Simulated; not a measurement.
# Ge (ST12): relaxing cell and atoms and phonons, part 3 of 3

Aim: for Ge (ST12), 3 runs in a chain (relaxing cell and atoms and phonons).

DFT PBE, scalar-relativistic, plane waves, PAW. The steps go on from the part before.

## Step 4: Phonons

It takes the final geometry of step 2.

The input, input.yaml:

```yaml
crystal:
  lattice:
    - [6.0187794973, 0.0, 0.0]
    - [0.0, 6.0187794973, 0.0]
    - [0.0, 0.0, 7.1337712692]
  atoms:
    - { symbol: Ge, position: [0.0870754844, 0.0870754844, 0.0] }
    - { symbol: Ge, position: [0.4129245156, 0.5870754844, 0.75] }
    - { symbol: Ge, position: [0.9129245156, 0.9129245156, 0.5] }
    - { symbol: Ge, position: [0.5870754844, 0.4129245156, 0.25] }
    - { symbol: Ge, position: [0.1704110384, 0.3703536506, 0.2517529159] }
    - { symbol: Ge, position: [0.1296463494, 0.6704110384, 0.0017529159] }
    - { symbol: Ge, position: [0.8295889616, 0.6296463494, 0.7517529159] }
    - { symbol: Ge, position: [0.8703536506, 0.3295889616, 0.5017529159] }
    - { symbol: Ge, position: [0.6704110384, 0.1296463494, 0.9982470841] }
    - { symbol: Ge, position: [0.6296463494, 0.8295889616, 0.2482470841] }
    - { symbol: Ge, position: [0.3295889616, 0.8703536506, 0.4982470841] }
    - { symbol: Ge, position: [0.3703536506, 0.1704110384, 0.7482470841] }
scf:
  occupations: { method: gaussian, width: 0.01 }
output: {}
hamiltonian:
  xc: pbe
basis:
  ecutwfc: 450
kpoints:
  mp_grid: { grid: [6, 6, 6] }
phonons:
  method: dfpt
  dielectric: false
  eigenvectors: false
```

The run is started by

```sh
dft run input.yaml --threads 3 --pin off --max-ram 9216MiB --backend cpu --events-out ev --progress --plain --runs-dir out
```

The program printed:

```text
Warning: RAYON_NUM_THREADS=3 ignored (pool sized by the plan → 3); use --threads N
Engine: dft, x86_64-unknown-linux-gnu
Pseudopotentials: kind: paw
Pseudopotential: Ge, paw, valence charge 14, recommended cutoff 420 eV (normal), Ge.paw
Functional definition: PBE
  parameter kappa = 0.804
  parameter beta = 0.06672455060314922
  exchange = pbe_x(kappa = kappa, mu = beta*pi^2/3)
  correlation = pbe_c(beta = beta)
Crystal: 12 atoms, lattice volume = 258.426 Å³
Basis set: ecut = 450 eV, 5629 PW (Γ), exchange–correlation on 96×96×120 points (8 copies of the dense FFT grid, shifted against one another)
Bands: 101, of which v1, the nominal top of the filled ones, is band 84 counted from 1 (83 counted from 0)
Symmetry: 8 space group operations
k-points: 112 of 216 (irreducible under 1 space group operation, time reversal used)
Non-local potential: Ge, projectors of the file, l = 0: 2, l = 1: 2, l = 2: 3, l = 3: 1
PAW form: soft (Blöchl's): semilocal exchange-correlation on the pseudo side does not see the compensation charge
PAW one-centre angular grid: Ge, 590 points (default); XC on 64 Gauss nodes
Initial density: superposition of atomic densities (neutral atoms: chi_scale 0, normalization atom), corrected by the library's trained network
Initial wavefunctions: pseudopotential atomic-orbital guess
Functional: x = pbe(κ = 0.804, μ = 0.2195149727645171), c = pbe(β = 0.06672455060314922)
SCF iter   1: F=—  HF=-51538.109562 eV  |F-HF|=—  |Δ(HF+E_count)|=         —  Δρ=1.60e-3  dr2=4.74e-3  ethr=1.77e-3  ⟨swp⟩=6.0  Hψ=40128  notcnv=0  defer=31
preconditioner: auto → Resta (q_TF=auto, 2.539 Å⁻¹)  ε∞=2.8  [insulator: Δε(μ)=0.345 eV  Ē_g=22.203 eV  σ=0.010 eV  W_gap=1.00  n_scr=80 (ndim 8)  ℏωp=29.9 eV  f_vac=0.000  D(μ)=0.00/eV (n_scr^D=0)  ε∞_Penn≈2.8]
SCF iter   2: F=—  HF=-51538.105991 eV  |F-HF|=—  |Δ(HF+E_count)|=   3.57e-3  Δρ=9.05e-4  dr2=1.57e-3  ethr=2.82e-6  ⟨swp⟩=2.0  Hψ=23145  notcnv=0  defer=1271
SCF iter   3: F=—  HF=-51538.106154 eV  |F-HF|=—  |Δ(HF+E_count)|=   1.63e-4  Δρ=4.35e-4  dr2=3.58e-4  ethr=9.34e-7  ⟨swp⟩=2.0  Hψ=20082  notcnv=0  defer=1271
SCF iter   4: F=—  HF=-51538.106369 eV  |F-HF|=—  |Δ(HF+E_count)|=   2.15e-4  Δρ=1.52e-4  dr2=3.58e-5  ethr=2.13e-7  ⟨swp⟩=2.0  Hψ=12729  notcnv=0  defer=1271
SCF iter   5: F=—  HF=-51538.106337 eV  |F-HF|=—  |Δ(HF+E_count)|=   3.26e-5  Δρ=1.29e-5  dr2=3.79e-7  ethr=2.13e-8  ⟨swp⟩=2.0  Hψ=19449  notcnv=0  defer=1271
SCF iter   6: F=—  HF=-51538.106251 eV  |F-HF|=—  |Δ(HF+E_count)|=   8.52e-5  Δρ=4.59e-6  dr2=2.53e-8  ethr=2.26e-10  ⟨swp⟩=2.0  Hψ=19449  notcnv=0  defer=1271
SCF iter   7: F=—  HF=-51538.106251 eV  |F-HF|=—  |Δ(HF+E_count)|=   7.94e-9  Δρ=1.98e-6  dr2=5.87e-9  ethr=1.51e-11  ⟨swp⟩=2.0  Hψ=19449  notcnv=0  defer=1271
SCF iter   8: F=—  HF=-51538.106251 eV  |F-HF|=—  |Δ(HF+E_count)|=   5.01e-9  Δρ=1.04e-6  dr2=1.28e-9  ethr=3.49e-12  ⟨swp⟩=2.0  Hψ=19449  notcnv=0  defer=1271
SCF iter   9: F=—  HF=-51538.106251 eV  |F-HF|=—  |Δ(HF+E_count)|=   1.09e-9  Δρ=1.45e-7  dr2=2.63e-11  ethr=1.00e-12  ⟨swp⟩=2.0  Hψ=19103  notcnv=0  defer=1271
SCF iter  10: F=-51538.106251 eV  HF=-51538.106251 eV  |F-HF|=2.18e-11  |Δ(HF+E_count)|=  4.37e-11  Δρ=2.44e-8  dr2=7.47e-13  ethr=1.00e-12  ⟨swp⟩=9.1  Hψ=53487  notcnv=0
SCF 1 converged in 10 iterations: F = -51538.106251 eV  dr2 = 7.47e-13
DFPT response loops at Γ: preconditioner auto → Resta (q_TF=auto, 2.539 Å⁻¹)  ε∞=13.2 (no band partly filled); β = 1.00, the filter's whole step (`scf.mixing.beta` (0.50) is not read by the response loops at its default; to damp them type it under 1.00, their step now; it binds the ground state too); Broyden in place of MSR1
the run's response loops start from zero, take more passes and end by a threshold: the memory limit or budget leaves too little room for the subspace of the ground state's own states beside the solves, or none could be made (phonons.method)
SCF converged after 10 iterations
Free energy (F): -51538.106251 eV
Harris-Foulkes:  -51538.106251 eV  (|F-HF|=2.18e-11)
Internal energy: -51538.106251 eV  (E = F + TS)
E sigma→0 (E₀):  -51538.106251 eV
Fermi energy:    8.779339 eV
--- Per-component energies (eV) ---
  E_band       = -1685.144675
  E_kinetic    = 1327.877874
  E_local      = -28278.001521  (includes V_loc(G=0)·N_el)
  E_nonlocal   = 5011.140937
  E_hartree    = 12380.290908
  E_xc         = -903.838236
  E_vxc        = -771.075221  (∫ρ·V_xc dr)
  E_paw        = -24227.827780  (= ΣΔE_a)
  E_vpaw       = -3735.668696  (= ΣTr[D̂ρ^β])
  E_aug_tail   = 0.000075  (compensation charges beyond the density's cutoff)
  E_ewald      = -16847.748508
  E_smearing   = -0.000000  (= −TS)
  E_closure    = 0.000000  (closes the sum)
  Σ components = -51538.106251   (vs F -51538.106251, Δ=0.00e0)
--- Band table (eV; the first three rows and the last of 112) ---
  k-point 0: bands = ["-15.6977", "-15.6746", "-15.6746", "-15.6594", "-15.6590", "-15.6590", "-15.6587", "-15.6438", "-15.6438", "-15.6406", "-15.6398", "-15.6343", "-15.6328", "-15.6102", "-15.5986", "-15.5971", "-15.5971", "-15.5792", "-15.5738", "-15.5738", "-15.5702", "-15.5702", "-15.5688", "-15.5656", "-15.5452", "-15.5448", "-15.5429", "-15.5429", "-15.5388", "-15.5223", "-15.5223", "-15.5117", "-15.5053", "-15.5003", "-15.5003", "-15.4891", "-15.4891", "-15.4885", "-15.4869", "-15.4834", "-15.4781", "-15.4597", "-15.4597", "-15.4565", "-15.4397", "-15.4397", "-15.4320", "-15.4320", "-15.4251", "-15.4219", "-15.4192", "-15.4061", "-15.3990", "-15.3990", "-15.3975", "-15.3969", "-15.3873", "-15.3580", "-15.3580", "-15.3442", "-3.5645", "-1.2630", "-1.2630", "-0.4353", "0.1887", "0.1887", "0.2402", "2.3464", "2.8057", "2.8057", "2.9296", "3.3457", "4.9082", "5.1221", "5.1221", "5.4054", "5.6547", "5.9762", "5.9762", "6.9197", "7.6528", "7.7068", "7.7068", "8.3839", "10.0299", "10.2517", "10.2517", "11.1870", "11.9200", "12.0911", "12.1373", "12.6946", "12.6946", "12.7488", "13.2467", "13.2467", "14.4423", "14.4462", "14.8736", "14.8736", "15.0829"]
  k-point 1: bands = ["-15.6976", "-15.6823", "-15.6672", "-15.6591", "-15.6585", "-15.6584", "-15.6582", "-15.6467", "-15.6426", "-15.6416", "-15.6415", "-15.6401", "-15.6230", "-15.6077", "-15.5974", "-15.5969", "-15.5951", "-15.5809", "-15.5789", "-15.5757", "-15.5703", "-15.5671", "-15.5658", "-15.5657", "-15.5498", "-15.5495", "-15.5415", "-15.5412", "-15.5346", "-15.5271", "-15.5184", "-15.5137", "-15.5077", "-15.5020", "-15.4943", "-15.4918", "-15.4917", "-15.4892", "-15.4872", "-15.4847", "-15.4715", "-15.4616", "-15.4566", "-15.4565", "-15.4439", "-15.4345", "-15.4334", "-15.4289", "-15.4266", "-15.4232", "-15.4210", "-15.4078", "-15.4020", "-15.4008", "-15.3962", "-15.3896", "-15.3874", "-15.3628", "-15.3540", "-15.3447", "-3.4935", "-1.8911", "-0.6596", "-0.4171", "-0.0499", "0.2633", "0.5590", "2.0544", "2.4784", "3.0062", "3.1004", "3.3153", "4.5549", "4.7027", "5.6213", "5.7065", "5.9892", "6.0087", "6.2947", "6.7729", "7.4323", "7.6379", "7.7842", "8.0402", "10.3860", "10.4420", "10.5571", "11.2822", "11.3686", "11.4220", "11.6194", "11.9031", "12.6662", "12.7217", "14.0971", "14.1070", "14.1791", "14.5183", "14.7254", "14.9961", "15.2153"]
  k-point 2: bands = ["-15.6967", "-15.6892", "-15.6619", "-15.6586", "-15.6574", "-15.6574", "-15.6560", "-15.6481", "-15.6479", "-15.6447", "-15.6418", "-15.6417", "-15.6104", "-15.6021", "-15.5955", "-15.5949", "-15.5925", "-15.5870", "-15.5843", "-15.5791", "-15.5732", "-15.5654", "-15.5644", "-15.5627", "-15.5547", "-15.5485", "-15.5464", "-15.5378", "-15.5318", "-15.5256", "-15.5232", "-15.5148", "-15.5099", "-15.5057", "-15.4953", "-15.4930", "-15.4924", "-15.4883", "-15.4863", "-15.4830", "-15.4650", "-15.4620", "-15.4563", "-15.4554", "-15.4421", "-15.4333", "-15.4315", "-15.4304", "-15.4269", "-15.4250", "-15.4236", "-15.4130", "-15.4021", "-15.4016", "-15.3929", "-15.3880", "-15.3819", "-15.3684", "-15.3508", "-15.3462", "-3.2819", "-2.4638", "-0.3671", "-0.1963", "-0.1608", "0.2901", "0.9889", "1.6012", "2.3185", "2.8901", "3.2371", "3.2582", "4.2858", "4.4571", "5.7713", "5.9680", "6.4640", "6.6162", "6.6450", "6.7212", "7.2354", "7.5998", "7.7292", "7.8203", "9.9010", "10.1075", "10.6666", "10.7376", "11.1409", "11.2258", "11.4759", "12.0736", "12.6097", "13.5534", "13.5594", "13.8892", "14.2049", "14.4257", "14.4777", "14.6999", "14.9565"]
  k-point 111: bands = ["-15.6817", "-15.6817", "-15.6817", "-15.6817", "-15.6539", "-15.6539", "-15.6539", "-15.6539", "-15.6237", "-15.6237", "-15.6237", "-15.6237", "-15.6071", "-15.6071", "-15.6071", "-15.6071", "-15.5800", "-15.5800", "-15.5800", "-15.5800", "-15.5683", "-15.5683", "-15.5683", "-15.5683", "-15.5498", "-15.5498", "-15.5498", "-15.5498", "-15.5226", "-15.5226", "-15.5226", "-15.5226", "-15.4972", "-15.4972", "-15.4972", "-15.4972", "-15.4761", "-15.4761", "-15.4761", "-15.4761", "-15.4617", "-15.4617", "-15.4617", "-15.4617", "-15.4436", "-15.4436", "-15.4436", "-15.4436", "-15.4184", "-15.4184", "-15.4184", "-15.4184", "-15.4045", "-15.4045", "-15.4045", "-15.4045", "-15.3731", "-15.3731", "-15.3731", "-15.3731", "-1.5269", "-1.5269", "-1.5269", "-1.5269", "-0.4942", "-0.4942", "-0.4942", "-0.4942", "4.0210", "4.0210", "4.0210", "4.0210", "6.0234", "6.0234", "6.0234", "6.0234", "7.2982", "7.2982", "7.2982", "7.2982", "7.6590", "7.6590", "7.6590", "7.6590", "9.8498", "9.8498", "9.8498", "9.8498", "10.5925", "10.5925", "10.5925", "10.5925", "12.4628", "12.4628", "12.4628", "12.4628", "13.7980", "13.7980", "13.7980", "13.7980", "14.7850"]
--- Phonons (Γ-DFPT): 5 representative perturbations + reference, on 112 of 216 k-points (Σ response iterations 45) ---
  k mesh reduced under 1 symmetry operation, with k and −k counted as one. Each operation leaves every solved perturbation unchanged. A smaller set is not used because it would not reduce the number of displacements times k-points to solve
  ASR residual: 6.231e-5 → 0.000e0 eV/Å²; symmetrization residual: 9.704e-6 eV/Å²
  ASR residual per site (eV/Å²): 6.23e-5 6.23e-5 6.23e-5 6.23e-5 4.04e-5 4.04e-5 4.04e-5 4.04e-5 4.04e-5 4.04e-5 4.04e-5 4.04e-5
  Γ frequencies (cm⁻¹): 0.00 0.00 0.00 48.63 68.06 68.06 72.97 72.97 75.14 77.23 77.91 80.15 88.85 122.36 137.61 137.61 168.79 168.79 175.60 175.88 193.28 196.38 204.83 204.83 208.37 211.22 227.82 227.82 248.86 248.86 250.09 250.78 254.14 254.14 256.17 266.87
  non-analytic LO–TO correction: not included (Born effective charges unavailable; polar crystals: no LO–TO splitting at Γ)
```

Run time: 33 min. Hardware: 3 threads of Intel Xeon Platinum 8259CL at 2.50GHz (Skylake/Cascade Lake), shared host; peak memory 7.1 GiB.

Optical levels at the zone centre, without the three acoustic modes (i: imaginary):

| cm⁻¹ | THz | modes |
| --- | --- | --- |
| 49 | 1.46 | 1 |
| 68 | 2.04 | 2 |
| 73 | 2.19 | 2 |
| 75 | 2.25 | 1 |
| 77 | 2.32 | 1 |
| 78 | 2.34 | 1 |
| 80 | 2.40 | 1 |
| 89 | 2.66 | 1 |
| 122 | 3.67 | 1 |
| 138 | 4.13 | 2 |
| 169 | 5.06 | 2 |
| 176 | 5.26 | 1 |
| 176 | 5.27 | 1 |
| 193 | 5.79 | 1 |
| 196 | 5.89 | 1 |
| 205 | 6.14 | 2 |
| 208 | 6.25 | 1 |
| 211 | 6.33 | 1 |
| 228 | 6.83 | 2 |
| 249 | 7.46 | 2 |
| 250 | 7.50 | 1 |
| 251 | 7.52 | 1 |
| 254 | 7.62 | 2 |
| 256 | 7.68 | 1 |
| 267 | 8.00 | 1 |

## Step 5: The runs side by side

This closing draws on all 3 parts.

```
step  volume (Å³/atom)  pressure (GPa)  energy above the lowest (meV/atom)  gap on the mesh (eV)     time
   2             21.54             0.0                                 0.0                  0.34  4.8 min
   3             19.58             6.0                                33.3                  0.51  5.2 min
```

| quantity | value |
| --- | --- |
| relaxed cell, step 2 | a = 6.019 Å, b = 6.019 Å, c = 7.134 Å, α = 90.00°, β = 90.00°, γ = 90.00° |
| optical modes at Γ | 49 to 267 cm⁻¹ |

All optical modes at Γ are real, so no distortion that keeps the cell lowers the energy to second order; that says nothing of other wave vectors. Measured lines, each beside the nearest calculated frequency (matched by position alone): 88 measured, 89 calculated; 99 measured, 89 calculated; 149 measured, 138 calculated; 185 measured, 193 calculated cm⁻¹; the first is 88 cm⁻¹ (“Dramatic Changes in Thermoelectric Power of Germanium under Pressure: Printing n–p Junctions by Applied Stress”, 2017, pmc:5349603). Two lines fall on one calculated mode, so one of these pairs is wrong. A measured lattice constant a of Ge is 5.93284 Å (“Properties of the exotic metastable ST12 germanium allotrope”, 2017, pmc:5216117); the calculated 6.019 Å misses it by +1.4 %. Against the measured lattice constant c of Ge, 6.9797 Å (“Properties of the exotic metastable ST12 germanium allotrope”, 2017, pmc:5216117), the calculated 7.134 Å is off by +2.2 %. That is the cell relaxed with PBE, without thermal expansion or zero-point motion.

These are semilocal Kohn-Sham gaps, which aren't the measured quantity. Such gaps usually fall short of the measured ones.
